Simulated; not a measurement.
# CH₇NOSSi: a spread of methods and bases

Aim: run CH₇NOSSi under a spread of inputs, and see what each costs and gives.

Computed with an electronic-structure code, Gaussian basis. Level: the settings change from run to run.

## Step 1: The relaxed structure

The structure was relaxed beforehand with PBE0-D4 in a triple-zeta def2 set.

SMILES `NCS[SiH2]O`, 12 atoms, charge 0, spin multiplicity 1.

Atoms are counted from 1 here; the program's logs count them from 0.

Bond lengths: N1–C2 1.422 Å, N1–H6 1.011 Å, N1–H7 1.011 Å, C2–S3 1.870 Å, C2–H8 1.089 Å, C2–H9 1.090 Å, S3–Si4 2.117 Å, Si4–O5 1.647 Å, Si4–H10 1.485 Å, Si4–H11 1.482 Å, O5–H12 0.959 Å. Angles: C2–N1–H6 111.9°, C2–N1–H7 112.0°, H6–N1–H7 108.3°, N1–C2–S3 113.4°, N1–C2–H8 109.9°, N1–C2–H9 110.0°, S3–C2–H8 107.5°, S3–C2–H9 107.1°, H8–C2–H9 108.8°, C2–S3–Si4 100.6°, S3–Si4–O5 114.0°, S3–Si4–H10 104.7°, S3–Si4–H11 110.5°, O5–Si4–H10 112.1°, O5–Si4–H11 103.8°, H10–Si4–H11 111.9°, Si4–O5–H12 116.7°.

## Step 2: HF/6-31++G**

This run has a grid of angular degree 23, relativity set to none, high accuracy.

in.yaml

```yaml
crystal:
  periodic: [false, false, false]
  atoms:
    - {symbol: N, position_ang: [-0.908004, 1.103158, 2.096546]}
    - {symbol: C, position_ang: [-0.668319, 0.291238, 0.953469]}
    - {symbol: S, position_ang: [0.827198, 0.822821, -0.035864]}
    - {symbol: Si, position_ang: [1.079578, -0.860256, -1.294250]}
    - {symbol: O, position_ang: [-0.131403, -1.065361, -2.391503]}
    - {symbol: H, position_ang: [-0.124916, 1.093123, 2.736703]}
    - {symbol: H, position_ang: [-1.100789, 2.063655, 1.845562]}
    - {symbol: H, position_ang: [-1.529316, 0.324807, 0.287718]}
    - {symbol: H, position_ang: [-0.500529, -0.742178, 1.257966]}
    - {symbol: H, position_ang: [2.396752, -0.648420, -1.947033]}
    - {symbol: H, position_ang: [1.050134, -2.110367, -0.499058]}
    - {symbol: H, position_ang: [-0.313386, -0.327422, -2.976256]}
basis:
  gaussian: {orbitals: "6-31++G**", final_grid: {core_spheres: 8, valence_spheres: 7, degree: 23}}
hamiltonian: {xc: {name: HF}, pseudopotentials: {relativity: none}}
accuracy: high
output: {forces: true}
```

On the command line:

```console
dft run in.yaml --threads 4 --pin off --events-out ev --progress --plain --max-ram 10444MiB
```

The program printed, cut to the lines that bear on the results:

```text
Functional definition: HF
  name "HF"
  cite "Fock, Z. Phys. 61, 126 (1930) doi:10.1007/BF01340294"
  parent pbe
[...]
3118 factors; integrals over basis functions are off by at most 3.8e-9 eV
[...]
mean field -23340.92677017 eV, -857.7632377552 hartree, gradient 6.2e-8 eV, S^2 0.000000; 0 other end points of the search recorded, 0 dependent functions left out
[...]
reference -23340.92677017 eV, -857.7632377552 hartree; 29, 29 occupied and 116, 116 virtual orbitals, 3118 factors
Total energy: -23340.92677017 eV, -857.7632377552 hartree
Atom 0 at    -0.908004     1.103158     2.096546 Å, force     0.349965     0.615853     0.306824 eV/Å
Atom 1 at    -0.668319     0.291238     0.953469 Å, force    -0.113563    -0.380128    -0.339896 eV/Å
Atom 2 at     0.827198     0.822821    -0.035864 Å, force    -0.141689     0.124063     0.166121 eV/Å
Atom 3 at     1.079578    -0.860256    -1.294250 Å, force     0.424618    -0.613105    -0.061950 eV/Å
Atom 4 at    -0.131403    -1.065361    -2.391503 Å, force    -0.102716     0.952311    -0.563605 eV/Å
Atom 5 at    -0.124916     1.093123     2.736703 Å, force    -0.460065     0.017996    -0.321678 eV/Å
Atom 6 at    -1.100789     2.063655     1.845562 Å, force     0.082557    -0.522164     0.170516 eV/Å
Atom 7 at    -1.529316     0.324807     0.287718 Å, force     0.238861    -0.012192     0.259838 eV/Å
Atom 8 at    -0.500529    -0.742178     1.257966 Å, force    -0.111987     0.352176    -0.033106 eV/Å
Atom 9 at     2.396752    -0.648420    -1.947033 Å, force    -0.279877    -0.038298     0.078316 eV/Å
Atom 10 at     1.050134    -2.110367    -0.499058 Å, force     0.059025     0.262921    -0.107442 eV/Å
Atom 11 at    -0.313386    -0.327422    -2.976256 Å, force     0.054870    -0.759434     0.446062 eV/Å
Dipole moment:     0.007065     0.192603    -0.075598 e Å
```

It took 2.8 s on 4 threads of Intel Xeon 6975P-C, shared host; peak memory 0.67 GiB.

Largest force 1.111 eV/Å, dipole 0.99 D.

## Step 3: PBE-QIDH/cc-pVTZ-DK

Set apart from the defaults: coordinates scaled by 1.25, a point charge of 2.00 e beside it, the search for lower states set to light.

in.yaml

```yaml
crystal:
  periodic: [false, false, false]
  atoms:
    - {symbol: N, position_ang: [-1.135005, 1.378948, 2.620682]}
    - {symbol: C, position_ang: [-0.835399, 0.364048, 1.191836]}
    - {symbol: S, position_ang: [1.033998, 1.028527, -0.044830]}
    - {symbol: Si, position_ang: [1.349473, -1.075320, -1.617813]}
    - {symbol: O, position_ang: [-0.164254, -1.331701, -2.989378]}
    - {symbol: H, position_ang: [-0.156145, 1.366404, 3.420879]}
    - {symbol: H, position_ang: [-1.375987, 2.579569, 2.306952]}
    - {symbol: H, position_ang: [-1.911644, 0.406008, 0.359647]}
    - {symbol: H, position_ang: [-0.625661, -0.927722, 1.572457]}
    - {symbol: H, position_ang: [2.995940, -0.810525, -2.433791]}
    - {symbol: H, position_ang: [1.312667, -2.637958, -0.623823]}
    - {symbol: H, position_ang: [-0.391733, -0.409278, -3.720320]}
basis:
  gaussian: {orbitals: cc-pVTZ-DK, point_charges: [{charge: 2.00, position_ang: [7.237, -0.903, -0.490]}]}
hamiltonian: {xc: {name: PBE-QIDH}}
scf: {lower_state_search: light}
output: {forces: true}
```

Launched as before.

The program printed, cut to the lines that bear on the results:

```text
Functional definition: PBE-QIDH
  name "PBE-QIDH"
  cite "Brémond, Sancho-García, Pérez-Jiménez & Adamo, J. Chem. Phys. 141, 031101 (2014) doi:10.1063/1.4890314"
  cite "Perdew, Burke & Ernzerhof, Phys. Rev. Lett. 77, 3865 (1996) doi:10.1103/PhysRevLett.77.3865"
[...]
1473 factors; integrals over basis functions are off by at most 1.1e-3 eV
[...]
mean field -23414.77365411 eV, -860.4770606850 hartree, gradient 7.2e-6 eV, S^2 0.000000; 0 other end points of the search recorded, 0 dependent functions left out
13 core orbitals not correlated: weight in the atoms' cores, before any rotation towards them, 1.000 or more for the frozen orbitals, at most 0.000 for the correlated occupied ones
reference -23414.77366881 eV, -860.4770612250 hartree; 16, 16 occupied and 227, 227 virtual orbitals, 1473 factors
second order -31.38316013 eV of doubles, -0.00000000 eV of singles
[...]
Atom 2 at     1.033998     1.028527    -0.044830 Å, force    -1.766416    -3.435933    -0.408004 eV/Å
Atom 3 at     1.349473    -1.075320    -1.617813 Å, force    -1.949800     0.176946    -0.947461 eV/Å
Atom 4 at    -0.164254    -1.331701    -2.989378 Å, force     2.340484     4.478055    -0.303309 eV/Å
Atom 5 at    -0.156145     1.366404     3.420879 Å, force    -3.816837     0.215825    -3.903739 eV/Å
Atom 6 at    -1.375987     2.579569     2.306952 Å, force     1.558370    -5.126885     0.970830 eV/Å
Atom 7 at    -1.911644     0.406008     0.359647 Å, force     3.917349     0.152497     2.949591 eV/Å
Atom 8 at    -0.625661    -0.927722     1.572457 Å, force    -0.555041     4.705385    -1.156261 eV/Å
Atom 9 at     2.995940    -0.810525    -2.433791 Å, force    -2.566793    -0.508904     1.378994 eV/Å
Atom 10 at     1.312667    -2.637958    -0.623823 Å, force     0.110840     2.789322    -1.911108 eV/Å
Atom 11 at    -0.391733    -0.409278    -3.720320 Å, force     1.565253    -4.257309     3.928988 eV/Å
Dipole moment:    -0.706988     0.273874     0.332463 e Å
```

Run time: 7.5 s. Hardware: 4 threads of Intel Xeon 6975P-C, shared host; peak memory 0.83 GiB.

Largest force 6.001 eV/Å, dipole 3.98 D.

## Step 4: wPBEh/pcseg-2

This run has relativity set to none.

in.yaml

```yaml
crystal:
  periodic: [false, false, false]
  atoms:
    - {symbol: N, position_ang: [-0.908004, 1.103158, 2.096546]}
    - {symbol: C, position_ang: [-0.668319, 0.291238, 0.953469]}
    - {symbol: S, position_ang: [0.827198, 0.822821, -0.035864]}
    - {symbol: Si, position_ang: [1.079578, -0.860256, -1.294250]}
    - {symbol: O, position_ang: [-0.131403, -1.065361, -2.391503]}
    - {symbol: H, position_ang: [-0.124916, 1.093123, 2.736703]}
    - {symbol: H, position_ang: [-1.100789, 2.063655, 1.845562]}
    - {symbol: H, position_ang: [-1.529316, 0.324807, 0.287718]}
    - {symbol: H, position_ang: [-0.500529, -0.742178, 1.257966]}
    - {symbol: H, position_ang: [2.396752, -0.648420, -1.947033]}
    - {symbol: H, position_ang: [1.050134, -2.110367, -0.499058]}
    - {symbol: H, position_ang: [-0.313386, -0.327422, -2.976256]}
basis:
  gaussian: {orbitals: pcseg-2}
hamiltonian: {xc: {name: wPBEh}, pseudopotentials: {relativity: none}}
```

Same command.

The program printed, cut to the lines that bear on the results:

```text
Functional definition: wPBEh
  name "wPBEh"
  cite "Heyd, Scuseria & Ernzerhof, J. Chem. Phys. 118, 8207 (2003) doi:10.1063/1.1564060"
  cite "Krukau, Vydrov, Izmaylov & Scuseria, J. Chem. Phys. 125, 224106 (2006) doi:10.1063/1.2404663"
  cite "Heyd & Scuseria, J. Chem. Phys. 120, 7274 (2004) doi:10.1063/1.1668634"
  cite "Ernzerhof & Perdew, J. Chem. Phys. 109, 3313 (1998) doi:10.1063/1.476928"
  cite "Perdew, Burke & Ernzerhof, Phys. Rev. Lett. 77, 3865 (1996) doi:10.1103/PhysRevLett.77.3865"
  parent pbe
[...]
1404 factors; their error is unknown
103 factors; integrals over basis functions are off by at most 4.6e-7 eV
[...]
mean field -23394.94412603 eV, -859.7483389688 hartree, gradient 4.2e-5 eV, S^2 0.000000; 0 other end points of the search recorded, 0 dependent functions left out
reference -23394.94418127 eV, -859.7483409989 hartree; 29, 29 occupied and 227, 227 virtual orbitals, 1404 factors
Total energy: -23394.94418127 eV, -859.7483409989 hartree
```

It took 1.7 s on 4 threads of Intel Xeon 6975P-C, shared host; peak memory 0.55 GiB.

## Step 5: B97/aug-cc-pVTZ

Options: atoms shaken by 0.15 Å.

in.yaml

```yaml
crystal:
  periodic: [false, false, false]
  atoms:
    - {symbol: N, position_ang: [-0.924397, 1.250202, 2.052393]}
    - {symbol: C, position_ang: [-0.877453, 0.288264, 1.026974]}
    - {symbol: S, position_ang: [0.525291, 0.793249, 0.142732]}
    - {symbol: Si, position_ang: [1.293843, -0.902696, -1.264799]}
    - {symbol: O, position_ang: [-0.179219, -1.132833, -2.649740]}
    - {symbol: H, position_ang: [0.023088, 1.163940, 2.663734]}
    - {symbol: H, position_ang: [-0.810007, 1.923350, 1.869929]}
    - {symbol: H, position_ang: [-1.464442, 0.148700, 0.194906]}
    - {symbol: H, position_ang: [-0.454820, -0.851547, 1.239061]}
    - {symbol: H, position_ang: [2.485100, -0.781551, -1.839510]}
    - {symbol: H, position_ang: [0.965903, -1.985887, -0.618405]}
    - {symbol: H, position_ang: [-0.250934, -0.298077, -3.161960]}
basis:
  gaussian: {orbitals: aug-cc-pVTZ}
hamiltonian: {xc: {name: B97}}
output: {forces: true}
```

Launched as before.

The program printed, cut to the lines that bear on the results:

```text
Functional definition: B97
  name "B97"
  cite "Becke, J. Chem. Phys. 107, 8554 (1997) doi:10.1063/1.475007"
[...]
      + integral(e_c_pw_opposite_spin*poly(b97_u_opposite, cos0, cos1, cos2))
1761 factors; their error is unknown
[...]
mean field -23393.26808918 eV, -859.6867457508 hartree, gradient 1.7e-5 eV, S^2 0.000000; 0 other end points of the search recorded, 0 dependent functions left out
[...]
reference -23393.26813288 eV, -859.6867473565 hartree; 29, 29 occupied and 370, 370 virtual orbitals, 1761 factors
Total energy: -23393.26813288 eV, -859.6867473565 hartree
Atom 0 at    -0.924397     1.250202     2.052393 Å, force    -3.941758   -37.818417    14.179135 eV/Å
Atom 1 at    -0.877453     0.288264     1.026974 Å, force     3.189983    -4.470248     1.069355 eV/Å
Atom 2 at     0.525291     0.793249     0.142732 Å, force     5.294323     0.706355    -3.790454 eV/Å
Atom 3 at     1.293843    -0.902696    -1.264799 Å, force    -7.095539     4.200148    -2.005716 eV/Å
Atom 4 at    -0.179219    -1.132833    -2.649740 Å, force     2.867352     1.209839     1.919827 eV/Å
Atom 5 at     0.023088     1.163940     2.663734 Å, force    -2.893498    -0.623151    -1.416360 eV/Å
Atom 6 at    -0.810007     1.923350     1.869929 Å, force     5.044053    38.120212   -11.564430 eV/Å
Atom 7 at    -1.464442     0.148700     0.194906 Å, force    -3.334465     0.323156    -0.636218 eV/Å
Atom 8 at    -0.454820    -0.851547     1.239061 Å, force    -2.098570     2.675560     0.843264 eV/Å
Atom 9 at     2.485100    -0.781551    -1.839510 Å, force     3.504053     0.595800    -1.514141 eV/Å
Atom 10 at     0.965903    -1.985887    -0.618405 Å, force    -0.663779    -4.181832     2.416610 eV/Å
Atom 11 at    -0.250934    -0.298077    -3.161960 Å, force     0.127844    -0.737422     0.499129 eV/Å
Dipole moment:     0.459918     0.110626     0.179975 e Å
```

Run time: 9.5 s. Hardware: 4 threads of Intel Xeon 6975P-C, shared host; peak memory 1.9 GiB.

Largest force 40.581 eV/Å, dipole 2.43 D.

## Step 6: revPBE/def2-TZVPP

Options: coordinates scaled by 0.92, D3(BJ) with three-body dispersion, the search for lower states set to light.

in.yaml

```yaml
crystal:
  periodic: [false, false, false]
  atoms:
    - {symbol: N, position_ang: [-0.835364, 1.014906, 1.928822]}
    - {symbol: C, position_ang: [-0.614854, 0.267939, 0.877191]}
    - {symbol: S, position_ang: [0.761023, 0.756996, -0.032995]}
    - {symbol: Si, position_ang: [0.993212, -0.791435, -1.190710]}
    - {symbol: O, position_ang: [-0.120891, -0.980132, -2.200182]}
    - {symbol: H, position_ang: [-0.114923, 1.005673, 2.517767]}
    - {symbol: H, position_ang: [-1.012726, 1.898562, 1.697917]}
    - {symbol: H, position_ang: [-1.406970, 0.298822, 0.264700]}
    - {symbol: H, position_ang: [-0.460487, -0.682804, 1.157329]}
    - {symbol: H, position_ang: [2.205012, -0.596546, -1.791270]}
    - {symbol: H, position_ang: [0.966123, -1.941537, -0.459134]}
    - {symbol: H, position_ang: [-0.288316, -0.301228, -2.738155]}
basis:
  gaussian: {orbitals: def2-TZVPP}
hamiltonian: {xc: {name: revPBE}, dispersion: d3bjatm}
scf: {lower_state_search: light}
output: {forces: true}
```

The command is unchanged.

The program printed, cut to the lines that bear on the results:

```text
Functional definition: revPBE
  name "revPBE"
  cite "Zhang & Yang, Phys. Rev. Lett. 80, 890 (1998) doi:10.1103/PhysRevLett.80.890"
  cite "Perdew, Burke & Ernzerhof, Phys. Rev. Lett. 77, 3865 (1996) doi:10.1103/PhysRevLett.77.3865"
[...]
1471 factors; their error is unknown
[...]
mean field -23397.53502198 eV, -859.8435526388 hartree, gradient 2.4e-5 eV, S^2 0.000000; 0 other end points of the search recorded, 0 dependent functions left out
[...]
reference -23397.53507264 eV, -859.8435545005 hartree; 29, 29 occupied and 246, 246 virtual orbitals, 1471 factors
Total energy: -23398.29258631 eV, -859.8713926144 hartree
Atom 0 at    -0.835364     1.014906     1.928822 Å, force    -3.711474    -0.569191     3.402576 eV/Å
Atom 1 at    -0.614854     0.267939     0.877191 Å, force     0.502270    -1.010835    -1.731577 eV/Å
Atom 2 at     0.761023     0.756996    -0.032995 Å, force     2.923685     4.507712     0.298319 eV/Å
Atom 3 at     0.993212    -0.791435    -1.190710 Å, force     2.993977    -0.664081     1.536806 eV/Å
Atom 4 at    -0.120891    -0.980132    -2.200182 Å, force    -3.747140    -4.869393    -1.186832 eV/Å
Atom 5 at    -0.114923     1.005673     2.517767 Å, force     3.673350     0.000544     3.467461 eV/Å
Atom 6 at    -1.012726     1.898562     1.697917 Å, force    -1.175424     4.823107    -0.950270 eV/Å
Atom 7 at    -1.406970     0.298822     0.264700 Å, force    -3.310204    -0.143444    -2.539311 eV/Å
Atom 8 at    -0.460487    -0.682804     1.157329 Å, force     0.450570    -4.018902     0.979638 eV/Å
Atom 9 at     2.205012    -0.596546    -1.791270 Å, force     2.767302     0.364204    -1.289892 eV/Å
Atom 10 at     0.966123    -1.941537    -0.459134 Å, force     0.055110    -2.591994     1.706769 eV/Å
Atom 11 at    -0.288316    -0.301228    -2.738155 Å, force    -1.422023     4.172273    -3.693685 eV/Å
Dipole moment:    -0.147080     0.251899    -0.004811 e Å
```

Wall time 1.5 s (4 threads of Intel Xeon 6975P-C, shared host); peak memory 0.4 GiB.

Largest force 6.258 eV/Å, dipole 1.40 D.

## Step 7: PBE0/aug-cc-pVTZ

This run has unrestricted orbitals.

in.yaml

```yaml
crystal:
  periodic: [false, false, false]
  atoms:
    - {symbol: N, position_ang: [-0.908004, 1.103158, 2.096546]}
    - {symbol: C, position_ang: [-0.668319, 0.291238, 0.953469]}
    - {symbol: S, position_ang: [0.827198, 0.822821, -0.035864]}
    - {symbol: Si, position_ang: [1.079578, -0.860256, -1.294250]}
    - {symbol: O, position_ang: [-0.131403, -1.065361, -2.391503]}
    - {symbol: H, position_ang: [-0.124916, 1.093123, 2.736703]}
    - {symbol: H, position_ang: [-1.100789, 2.063655, 1.845562]}
    - {symbol: H, position_ang: [-1.529316, 0.324807, 0.287718]}
    - {symbol: H, position_ang: [-0.500529, -0.742178, 1.257966]}
    - {symbol: H, position_ang: [2.396752, -0.648420, -1.947033]}
    - {symbol: H, position_ang: [1.050134, -2.110367, -0.499058]}
    - {symbol: H, position_ang: [-0.313386, -0.327422, -2.976256]}
basis:
  gaussian: {orbitals: aug-cc-pVTZ}
magnetization: {spin_polarized: true, initial_magnetization: 0}
hamiltonian: {xc: {name: PBE0}}
output: {forces: true}
```

Same command.

The program printed, cut to the lines that bear on the results:

```text
Functional definition: PBE0
  name "PBE0"
  cite "Adamo & Barone, J. Chem. Phys. 110, 6158 (1999) doi:10.1063/1.478522"
  cite "Perdew, Burke & Ernzerhof, Phys. Rev. Lett. 77, 3865 (1996) doi:10.1103/PhysRevLett.77.3865"
  parent pbe
[...]
1783 factors; their error is unknown
[...]
mean field -23393.40730720 eV, -859.6918619188 hartree, gradient 3.4e-5 eV, S^2 0.000000; 0 other end points of the search recorded, 0 dependent functions left out
[...]
reference -23393.40735812 eV, -859.6918637899 hartree; 29, 29 occupied and 370, 370 virtual orbitals, 1783 factors
Total energy: -23393.40735812 eV, -859.6918637899 hartree
Atom 0 at    -0.908004     1.103158     2.096546 Å, force     0.010527     0.036922     0.032401 eV/Å
Atom 1 at    -0.668319     0.291238     0.953469 Å, force    -0.078185    -0.056511     0.011688 eV/Å
Atom 2 at     0.827198     0.822821    -0.035864 Å, force     0.033312     0.130646     0.049208 eV/Å
Atom 3 at     1.079578    -0.860256    -1.294250 Å, force     0.204537    -0.062349     0.065776 eV/Å
Atom 4 at    -0.131403    -1.065361    -2.391503 Å, force    -0.209931     0.027959    -0.228977 eV/Å
Atom 5 at    -0.124916     1.093123     2.736703 Å, force    -0.029074     0.010719    -0.011254 eV/Å
Atom 6 at    -1.100789     2.063655     1.845562 Å, force     0.003452    -0.024348     0.020078 eV/Å
Atom 7 at    -1.529316     0.324807     0.287718 Å, force     0.023030     0.005712     0.023084 eV/Å
Atom 8 at    -0.500529    -0.742178     1.257966 Å, force    -0.001733     0.029164    -0.003998 eV/Å
Atom 9 at     2.396752    -0.648420    -1.947033 Å, force     0.041081     0.000709    -0.018995 eV/Å
Atom 10 at     1.050134    -2.110367    -0.499058 Å, force     0.000221    -0.041081     0.029815 eV/Å
Atom 11 at    -0.313386    -0.327422    -2.976256 Å, force     0.002762    -0.057541     0.031175 eV/Å
Dipole moment:    -0.062303     0.208796     0.001192 e Å
```

Run time: 10 s. Hardware: 4 threads of Intel Xeon 6975P-C, shared host; peak memory 2.1 GiB.

Largest force 0.312 eV/Å, dipole 1.05 D, ⟨S²⟩ 0.000.

## Step 8: PBE0/6-31G*

Options: charge +1, multiplicity 2.

in.yaml: that of step 7 with these lines changed.

```diff
@@ -16,4 +16,5 @@
 basis:
-  gaussian: {orbitals: aug-cc-pVTZ}
-magnetization: {spin_polarized: true, initial_magnetization: 0}
+  gaussian: {orbitals: "6-31G*"}
+total_charge: 1
+magnetization: {spin_polarized: true, initial_magnetization: 1}
 hamiltonian: {xc: {name: PBE0}}
```

The command is unchanged.

The program printed, cut to the lines that bear on the results:

```text
Functional definition: PBE0
  name "PBE0"
  cite "Adamo & Barone, J. Chem. Phys. 110, 6158 (1999) doi:10.1063/1.478522"
  cite "Perdew, Burke & Ernzerhof, Phys. Rev. Lett. 77, 3865 (1996) doi:10.1103/PhysRevLett.77.3865"
  parent pbe
[...]
964 factors; integrals over basis functions are off by at most 1.0e-3 eV
[...]
mean field -23380.25138066 eV, -859.2083905356 hartree, gradient 4.0e-5 eV, S^2 0.757295; 4 other end points of the search recorded, 0 dependent functions left out
[...]
reference -23380.25140738 eV, -859.2083915175 hartree; 29, 28 occupied and 68, 69 virtual orbitals, 964 factors
Total energy: -23380.25140738 eV, -859.2083915175 hartree
Atom 0 at    -0.908004     1.103158     2.096546 Å, force     1.486704    -0.134669    -1.078647 eV/Å
Atom 1 at    -0.668319     0.291238     0.953469 Å, force    -1.277900     0.343761     0.079213 eV/Å
Atom 2 at     0.827198     0.822821    -0.035864 Å, force    -0.103419     0.987054     1.024385 eV/Å
Atom 3 at     1.079578    -0.860256    -1.294250 Å, force     0.681221    -2.213714    -1.453509 eV/Å
Atom 4 at    -0.131403    -1.065361    -2.391503 Å, force    -0.026776     0.335673     0.751424 eV/Å
Atom 5 at    -0.124916     1.093123     2.736703 Å, force     0.044061    -0.116679     0.597784 eV/Å
Atom 6 at    -1.100789     2.063655     1.845562 Å, force    -0.709220     0.321626     0.242693 eV/Å
Atom 7 at    -1.529316     0.324807     0.287718 Å, force    -0.076053    -0.047575    -0.063766 eV/Å
Atom 8 at    -0.500529    -0.742178     1.257966 Å, force     0.198635    -0.250475     0.012992 eV/Å
Atom 9 at     2.396752    -0.648420    -1.947033 Å, force    -0.073315     0.305947     0.167988 eV/Å
Atom 10 at     1.050134    -2.110367    -0.499058 Å, force     0.016582     0.280796     0.286614 eV/Å
Atom 11 at    -0.313386    -0.327422    -2.976256 Å, force    -0.160521     0.188253    -0.567170 eV/Å
Dipole moment:    -0.127582     0.569832     0.502200 e Å
```

It took 1.9 s on 4 threads of Intel Xeon 6975P-C, shared host; peak memory 0.28 GiB.

Largest force 2.734 eV/Å, ⟨S²⟩ 0.757.

(Part 1 of 2 ends here.)
